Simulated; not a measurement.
# TiN+ (triplet): the correlation ladder, def2-SVP

Aim: climb from Hartree-Fock through coupled cluster for TiN+ (triplet) at one geometry and basis, and see what each rung misses.

Method: def2-SVP, core rule «outside noble gas», up to 10 orbitals frozen; program: unnamed code, Gaussian basis.

To be run: UHF; CCSD(T) on ROHF; CCSD(T) on UHF; CISD; CCSDT(Q) on ROHF; CCSDT(Q) on UHF.

22 further runs of the same task are left out: 10 for a known fault of the program, 3 that didn't finish, 9 set aside as unsound or not needed.

### 1 The geometry

The geometry is a PBE0/def2-TZVP stationary point (not a proven minimum) of the parent state, kept for this charge and spin.

2 atoms, charge 1, spin multiplicity 3.

Atoms are counted from 1 here; the program's logs count them from 0.

Bond lengths: Ti1–N2 1.543 Å.

Coordinates:

```
Ti    0.0000    0.0000    0.0000
N     0.0000    0.0000    1.5425
```

In the tables R marks a restricted open-shell determinant and U an unrestricted one; energies count from the table's Hartree-Fock row.

### 2 UHF

The input, in.yaml:

```yaml
crystal:
  periodic: [false, false, false]
  atoms:
    - {symbol: Ti, position_ang: [0.000000, 0.000000, 0.000000]}
    - {symbol: N, position_ang: [0.000000, 0.000000, 1.542510]}
basis:
  gaussian: {orbitals: def2-SVP}
total_charge: 1
magnetization: {spin_polarized: true, initial_magnetization: 2}
hamiltonian: {xc: hf}
output: {orbitals: {seedname: orbitals}}
```

Launch:

```
$ dft run in.yaml --threads 1 --pin off --events-out ev --progress --plain --max-ram 2393MiB
```

What it wrote:

```text
Functional definition: HF
  name "HF"
  cite "Fock, Z. Phys. 61, 126 (1930) doi:10.1007/BF01340294"
  parent pbe
  exchange = exact_x
  correlation = 0
494 factors; integrals over basis functions are off by at most 9.6e-4 eV
mean field evaluation 1: about -24536.9127 eV, gradient 5.4e1 eV
mean field evaluation 2: about -24537.0366 eV, gradient 5.3e1 eV
mean field evaluation 4: about -24552.0303 eV, gradient 5.0e0 eV
mean field evaluation 8: about -24552.3258 eV, gradient 9.6e-1 eV
mean field evaluation 16: about -24553.6292 eV, gradient 5.6e0 eV
mean field evaluation 32: about -24550.3180 eV, gradient 1.9e1 eV
mean field evaluation 64: about -24553.9664 eV, gradient 6.5e-1 eV
mean field evaluation 96: about -24553.6572 eV, gradient 3.9e-1 eV
mean field evaluation 128: about -24553.3282 eV, gradient 7.6e0 eV
mean field evaluation 160: about -24553.6085 eV, gradient 5.3e-1 eV
mean field evaluation 192: about -24553.6254 eV, gradient 1.7e-1 eV
mean field evaluation 224: about -24548.4655 eV, gradient 2.4e1 eV
mean field evaluation 256: about -24550.9608 eV, gradient 6.5e-1 eV
mean field evaluation 288: about -24552.2271 eV, gradient 5.7e-1 eV
mean field evaluation 320: about -24542.3819 eV, gradient 3.3e1 eV
mean field evaluation 352: about -24548.8787 eV, gradient 9.7e0 eV
mean field evaluation 384: about -24553.5675 eV, gradient 2.9e0 eV
mean field evaluation 416: about -24553.2443 eV, gradient 6.4e0 eV
mean field -24554.17292734 eV, -902.3492116636 hartree, gradient 1.8e-5 eV, S^2 2.019468; 6 other end points of the search recorded, 0 dependent functions left out
reference -24554.17292734 eV, -902.3492116636 hartree; 15, 13 occupied and 30, 32 virtual orbitals, 494 factors
Total energy: -24554.17292734 eV, -902.3492116636 hartree
```

It took 3 s on 1 thread of Arm Neoverse V2, shared host.

From the report: ⟨S²⟩ of the determinant 2.019 (pure triplet: 2.00).

### 3 CCSD(T) on ROHF

The input, in.yaml:

```yaml
crystal:
  periodic: [false, false, false]
  atoms:
    - {symbol: Ti, position_ang: [0.000000, 0.000000, 0.000000]}
    - {symbol: N, position_ang: [0.000000, 0.000000, 1.542510]}
basis:
  gaussian: {orbitals: def2-SVP}
total_charge: 1
magnetization: {spin_polarized: false, initial_magnetization: 2}
correlation: {method: ccsd_t, electrons: outside_noble_gas}
output: {forces: true}
```

The command is unchanged.

What it wrote, shortened:

```text
Functional definition: HF
  name "HF"
  cite "Fock, Z. Phys. 61, 126 (1930) doi:10.1007/BF01340294"
  parent pbe
[...]
494 factors; integrals over basis functions are off by at most 9.6e-4 eV
[...]
mean field -24553.93514287 eV, -902.3404732455 hartree, gradient 2.6e-6 eV, S^2 2.000000; 21 other end points of the search recorded, 0 dependent functions left out
[...]
determinant -24553.93514287 eV, -902.3404732455 hartree, with singles and doubles -24560.34068599 eV, -902.5758726133 hartree
determinant -24553.52369699 eV, -902.3253528883 hartree, with singles and doubles -24559.74950088 eV, -902.5541469611 hartree
determinant -24553.51615908 eV, -902.3250758752 hartree, with singles and doubles -24559.74523005 eV, -902.5539900109 hartree
determinant -24552.11219820 eV, -902.2734812646 hartree, with singles and doubles -24558.98979445 eV, -902.5262282647 hartree
[...]
determinant -24550.12953510 eV, -902.2006197396 hartree, with singles and doubles -24554.95998225 eV, -902.3781353981 hartree
10 core orbitals not correlated: weight in the atoms' cores, before any rotation towards them, 0.982 or more for the frozen orbitals, at most 0.014 for the correlated occupied ones
reference -24553.93514287 eV, -902.3404732455 hartree; 5, 3 occupied and 30, 32 virtual orbitals, 494 factors
second order -6.49286311 eV of doubles, -0.09427220 eV of singles
cycle   1  -6.40240126 eV  change    3.1e-3 eV  update   2.2e-3
[...]
cycle  14  -6.40726508 eV  change   -1.4e-7 eV  update   1.7e-7
perturbative correction -0.53431830 eV, -0.0196358352 hartree
[...]
Total energy: -24560.87672624 eV, -902.5955717293 hartree
Atom 0 at     0.000000     0.000000     0.000000 Å, force     0.000000    -0.000000    -6.221526 eV/Å
Atom 1 at     0.000000     0.000000     1.542510 Å, force    -0.000000    -0.000000     6.221526 eV/Å
Dipole moment:     0.000000     0.000000    -1.035485 e Å
```

It took 14 s on 1 thread of Arm Neoverse V2, shared host.

From the report: correlation -6.9416 eV; T1 0.044; largest double amplitude 0.07.

### 4 CCSD(T) on UHF

in.yaml: that of step 3 with these lines changed.

```diff
@@ -8,3 +8,3 @@
 total_charge: 1
-magnetization: {spin_polarized: false, initial_magnetization: 2}
+magnetization: {spin_polarized: true, initial_magnetization: 2}
 correlation: {method: ccsd_t, electrons: outside_noble_gas}
```

Same command.

What it wrote, shortened:

```text
Functional definition: HF
  name "HF"
  cite "Fock, Z. Phys. 61, 126 (1930) doi:10.1007/BF01340294"
  parent pbe
[...]
494 factors; integrals over basis functions are off by at most 9.6e-4 eV
[...]
mean field -24554.17292734 eV, -902.3492116636 hartree, gradient 2.6e-6 eV, S^2 2.019468; 33 other end points of the search recorded, 0 dependent functions left out
determinant -24554.17292734 eV, -902.3492116636 hartree, with singles and doubles -24560.41821447 eV, -902.5787217325 hartree
determinant -24553.64898143 eV, -902.3299570065 hartree, with singles and doubles -24559.78667359 eV, -902.5555130330 hartree
determinant -24553.64741868 eV, -902.3298995765 hartree, with singles and doubles -24559.78261722 eV, -902.5553639644 hartree
determinant -24552.70141555 eV, -902.2951346029 hartree, with singles and doubles -24559.04991208 eV, -902.5284375469 hartree
[...]
determinant -24550.77588551 eV, -902.2243726791 hartree, with singles and doubles -24555.02576001 eV, -902.3805526861 hartree
10 core orbitals not correlated: weight in the atoms' cores, before any rotation towards them, 0.980 or more for the frozen orbitals, at most 0.013 for the correlated occupied ones
reference -24554.17292734 eV, -902.3492116636 hartree; 5, 3 occupied and 30, 32 virtual orbitals, 494 factors
second order -6.30370716 eV of doubles, -0.00000000 eV of singles
cycle   1  -6.24327588 eV  change    2.0e-3 eV  update   2.1e-3
[...]
cycle  14  -6.24729179 eV  change   -2.8e-7 eV  update   1.3e-7
perturbative correction -0.51001613 eV, -0.0187427469 hartree
[...]
Total energy: -24560.93023526 eV, -902.5975381492 hartree
Atom 0 at     0.000000     0.000000     0.000000 Å, force     0.000000    -0.000000    -6.113040 eV/Å
Atom 1 at     0.000000     0.000000     1.542510 Å, force     0.000000    -0.000000     6.113040 eV/Å
Dipole moment:     0.000000     0.000000    -1.038766 e Å
```

It took 20 s on 1 thread of Arm Neoverse V2, shared host.

From the report: ⟨S²⟩ of the determinant 2.019 (pure triplet: 2.00); correlation -6.7573 eV; T1 0.044; largest double amplitude 0.07.

### 5 CISD

The input, in.yaml:

```yaml
crystal:
  periodic: [false, false, false]
  atoms:
    - {symbol: Ti, position_ang: [0.000000, 0.000000, 0.000000]}
    - {symbol: N, position_ang: [0.000000, 0.000000, 1.542510]}
basis:
  gaussian: {orbitals: def2-SVP}
total_charge: 1
magnetization: {spin_polarized: false, initial_magnetization: 2}
correlation: {active_space: {ras: {orbitals: [3, 2, 30], electrons: 8, max_holes: 2, max_particles: 2}, fixed_orbitals: true}}
```

The command is unchanged.

What it wrote, shortened:

```text
Functional definition: HF
  name "HF"
  cite "Fock, Z. Phys. 61, 126 (1930) doi:10.1007/BF01340294"
  parent pbe
[...]
494 factors; integrals over basis functions are off by at most 9.6e-4 eV
[...]
mean field -24553.93514287 eV, -902.3404732455 hartree, gradient 2.6e-6 eV, S^2 2.000000; 15 other end points of the search recorded, 0 dependent functions left out
reference -24553.93514287 eV, -902.3404732455 hartree; 15, 13 occupied and 30, 32 virtual orbitals, 494 factors
state -24560.01713340 eV, -902.5639822749 hartree
Total energy: -24560.01713340 eV, -902.5639822749 hartree
```

Run time: 3.5 s. Hardware: 1 thread of Arm Neoverse V2, shared host.

From the report: 19,165 determinants.

### 6 CCSDT(Q) on ROHF

in.yaml: that of step 5 with these lines changed.

```diff
@@ -9,2 +9,2 @@
 magnetization: {spin_polarized: false, initial_magnetization: 2}
-correlation: {active_space: {ras: {orbitals: [3, 2, 30], electrons: 8, max_holes: 2, max_particles: 2}, fixed_orbitals: true}}
+correlation: {method: ccsdt_q, electrons: outside_noble_gas}
```

The command is unchanged.

What it wrote, shortened:

```text
Functional definition: HF
  name "HF"
  cite "Fock, Z. Phys. 61, 126 (1930) doi:10.1007/BF01340294"
  parent pbe
[...]
859 factors; integrals over basis functions are off by at most 1.8e-7 eV
[...]
mean field -24553.93519447 eV, -902.3404751419 hartree, gradient 2.7e-6 eV, S^2 2.000000; 21 other end points of the search recorded, 0 dependent functions left out
[...]
determinant -24553.93519447 eV, -902.3404751419 hartree, with singles and doubles -24560.34073827 eV, -902.5758745347 hartree
determinant -24553.52375145 eV, -902.3253548897 hartree, with singles and doubles -24559.74955337 eV, -902.5541488903 hartree
determinant -24553.51621347 eV, -902.3250778740 hartree, with singles and doubles -24559.74528219 eV, -902.5539919274 hartree
determinant -24552.11225158 eV, -902.2734832263 hartree, with singles and doubles -24558.98985184 eV, -902.5262303740 hartree
[...]
determinant -24550.79653504 eV, -902.2251315350 hartree, with singles and doubles -24555.66195761 eV, -902.4039325168 hartree
determinant -24550.73297684 eV, -902.2227958142 hartree, with singles and doubles -24555.46119373 eV, -902.3965545802 hartree
determinant -24550.12958682 eV, -902.2006216403 hartree, with singles and doubles -24554.96003646 eV, -902.3781373903 hartree
10 core orbitals not correlated: weight in the atoms' cores, before any rotation towards them, 0.982 or more for the frozen orbitals, at most 0.014 for the correlated occupied ones
reference -24553.93519447 eV, -902.3404751419 hartree; 5, 3 occupied and 30, 32 virtual orbitals, 859 factors
second order -6.49286699 eV of doubles, -0.09427236 eV of singles
cycle   1  -5.71582287 eV  change    8.7e-1 eV  update   2.1e-1
[...]
cycle  26  -6.95403131 eV  change    5.4e-7 eV  update   6.1e-7
perturbative correction 0.01211227 eV, 0.0004451179 hartree
Total energy: -24560.87711351 eV, -902.5955859610 hartree
```

Wall time 28 s (1 thread of Arm Neoverse V2, shared host).

From the report: correlation -6.9419 eV; T1 0.041; largest double amplitude 0.08.

### 7 CCSDT(Q) on UHF

in.yaml: that of step 6 with these lines changed.

```diff
@@ -8,3 +8,3 @@
 total_charge: 1
-magnetization: {spin_polarized: false, initial_magnetization: 2}
+magnetization: {spin_polarized: true, initial_magnetization: 2}
 correlation: {method: ccsdt_q, electrons: outside_noble_gas}
```

Same command.

What it wrote, shortened:

```text
Functional definition: HF
  name "HF"
  cite "Fock, Z. Phys. 61, 126 (1930) doi:10.1007/BF01340294"
  parent pbe
[...]
859 factors; integrals over basis functions are off by at most 1.8e-7 eV
[...]
mean field -24554.17297966 eV, -902.3492135861 hartree, gradient 2.7e-6 eV, S^2 2.019468; 32 other end points of the search recorded, 0 dependent functions left out
determinant -24554.17297966 eV, -902.3492135861 hartree, with singles and doubles -24560.41826666 eV, -902.5787236503 hartree
determinant -24553.64903660 eV, -902.3299590339 hartree, with singles and doubles -24559.78672718 eV, -902.5555150024 hartree
determinant -24553.64747381 eV, -902.3299016025 hartree, with singles and doubles -24559.78266925 eV, -902.5553658765 hartree
determinant -24552.70146731 eV, -902.2951365047 hartree, with singles and doubles -24559.04997111 eV, -902.5284397164 hartree
[...]
determinant -24551.10683581 eV, -902.2365348781 hartree, with singles and doubles -24555.89006247 eV, -902.4123152157 hartree
determinant -24550.96663108 eV, -902.2313824493 hartree, with singles and doubles -24555.69154758 eV, -902.4050199279 hartree
determinant -24550.77594485 eV, -902.2243748598 hartree, with singles and doubles -24555.02582455 eV, -902.3805550579 hartree
10 core orbitals not correlated: weight in the atoms' cores, before any rotation towards them, 0.980 or more for the frozen orbitals, at most 0.013 for the correlated occupied ones
reference -24554.17297966 eV, -902.3492135861 hartree; 5, 3 occupied and 30, 32 virtual orbitals, 859 factors
second order -6.30371027 eV of doubles, -0.00000000 eV of singles
cycle   1  -5.60608523 eV  change    7.0e-1 eV  update   2.0e-1
[...]
cycle  26  -6.78144535 eV  change    4.9e-7 eV  update   5.6e-7
perturbative correction -0.03124307 eV, -0.0011481615 hartree
Total energy: -24560.98566807 eV, -902.5995752677 hartree
```

Run time: 37 s. Hardware: 1 thread of Arm Neoverse V2, shared host.

From the report: ⟨S²⟩ of the determinant 2.019 (pure triplet: 2.00); correlation -6.8127 eV; T1 0.041; largest double amplitude 0.08.

### 8 All levels against the top one

No level here is safe as a reference; RCCSDT(Q) serves as a yardstick only. Rows without a time come out of other runs: HF, MP2 and CCSD of CCSD(T), CCSDT of CCSDT(Q). The times of RCCSD(T), UCCSD(T) include forces.

Differences are taken before rounding.

| method | energy from the lowest RHF (meV) | from RCCSDT(Q) (meV) | time |
| --- | --- | --- | --- |
| RHF | 0.0 | +6942.0 |  |
| UHF | -237.8 | +6704.2 |  |
| RMP2 | -6587.1 | +354.8 |  |
| UMP2 | -6541.5 | +400.5 |  |
| RCCSD | -6407.3 | +534.7 |  |
| UCCSD | -6485.1 | +456.9 |  |
| RCCSD(T) | -6941.6 | +0.4 | 14 s |
| UCCSD(T) | -6995.1 | -53.1 | 20 s |
| RCCSDT | -6954.1 | -12.1 |  |
| UCCSDT | -7019.3 | -77.3 |  |
| RCCSDT(Q) | -6942.0 | 0 | 28 s |
| UCCSDT(Q) | -7050.5 | -108.6 | 37 s |

Not comparable, so not listed: CISD (they don't share determinant, frozen orbitals or solution with the rows shown, or repeat one).

### 9 Summary of results

```
                      quantity       value
RCCSDT(Q) below the RHF energy  -6.9420 eV
           RMP2 from RCCSDT(Q)  +354.8 meV
           UMP2 from RCCSDT(Q)  +400.5 meV
          RCCSD from RCCSDT(Q)  +534.7 meV
       RCCSD(T) from RCCSDT(Q)    +0.4 meV
       UCCSD(T) from RCCSDT(Q)   -53.1 meV
      UCCSDT(Q) from RCCSDT(Q)  -108.6 meV
                 T1 diagnostic       0.044
```

**Reading.** RCCSD(T) lands +0.4 meV from the yardstick (0.0 % of the correlation energy). CCSD(T) misses by +0.4 meV on the restricted determinant and by -53.1 meV on the unrestricted one; the two need not hold the same state or core.
